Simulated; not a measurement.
# AlGaN2: the cost of one run

Computed with an electronic-structure code (DFT PBEsol, scalar-relativistic, plane waves, PAW, unless a step's input says otherwise).

3 further runs of the same task are left out: 3 set aside as unsound or not needed.

## (1) The system as given

It takes space group P-4m2 (No. 115, tetragonal). Conventional cell: a = 3.143 Å, b = 3.143 Å, c = 4.423 Å, α = 90.00°, β = 90.00°, γ = 90.00°. Al (site symmetry -4m2) is surrounded by 4 N at 1.90 Å. Around Ga (site symmetry -4m2) lie 4 N at 1.95 Å. N (site symmetry 2mm) is surrounded by 2 Al at 1.90 Å and 2 Ga at 1.95 Å.

As a file:

```cif
data_structure
_symmetry_space_group_name_H-M 'P-4m2'
_symmetry_Int_Tables_number 115
_cell_length_a 3.1427
_cell_length_b 3.1427
_cell_length_c 4.4228
_cell_angle_alpha 90.000
_cell_angle_beta 90.000
_cell_angle_gamma 90.000
_cell_volume 43.68
loop_
_atom_site_label
_atom_site_type_symbol
_atom_site_symmetry_multiplicity
_atom_site_Wyckoff_symbol
_atom_site_fract_x
_atom_site_fract_y
_atom_site_fract_z
_atom_site_occupancy
Al1 Al 1 c 0.50000 0.50000 0.50000 1
Ga1 Ga 1 a 0.00000 0.00000 0.00000 1
N1 N 2 g 0.50000 0.00000 0.73961 1
```

It goes back to an entry of the Materials Project, which need not be the stable form.

This cell was relaxed beforehand with the same method: volume 10.92 Å³/atom, gap on the mesh 2.78 eV.

## (2) What is varied

The energy is mapped over two homogeneous strains (x along [1 0 0], y along [0 1 0], z along [0 0 1] of the conventional cell).

- equal engineering shear yz, xz and xy: 5 values from −11.0 to 11.0 %
- equal normal strain along x, y and z: 5 values from −3.0 to 3.0 %

Relaxed at each point: the atoms inside the fixed cell. Energies count from the relaxed crystal. Points are written as (first, second).

## (3) The run at (−11.0 %, −1.5 %)

File input.yaml:

```yaml
crystal:
  lattice:
    - [3.0955254148, -0.1728465968, -0.1728465968]
    - [-0.1728465968, 3.0955254148, -0.1728465968]
    - [-0.2432559495, -0.2432559495, 4.3564929129]
  atoms:
    - { symbol: Al, position: [0.5, 0.5, 0.5] }
    - { symbol: Ga, position: [0.0, 0.0, 0.0] }
    - { symbol: "N", position: [0.5, 0.0, 0.7396108492] }
    - { symbol: "N", position: [0.0, 0.5, 0.2603891508] }
basis:
  ecutwfc: 520.0
kpoints:
  mp_grid: { grid: [8, 8, 6] }
hamiltonian:
  xc: pbesol
  pseudopotentials: { kind: paw, paw: { folder: soft_1 } }
scf:
  occupations: { method: gaussian, width: 0.05 }
output:
  forces: true
  stress: true
  eigenvalues: true
relax:
  adjacent_minimum: "off"
  f_tol: 0.01
  max_steps: 30
```

On the command line:

```bash
> dft run input.yaml --threads 1 --pin off --max-ram 2048MiB --backend cpu --events-out ev --progress --plain --runs-dir out
```

**Question.** How long does this run take on 1 thread of Arm Neoverse V2, shared host, and how much memory does it need?

About 49 s, with a peak of 0.42 GiB.
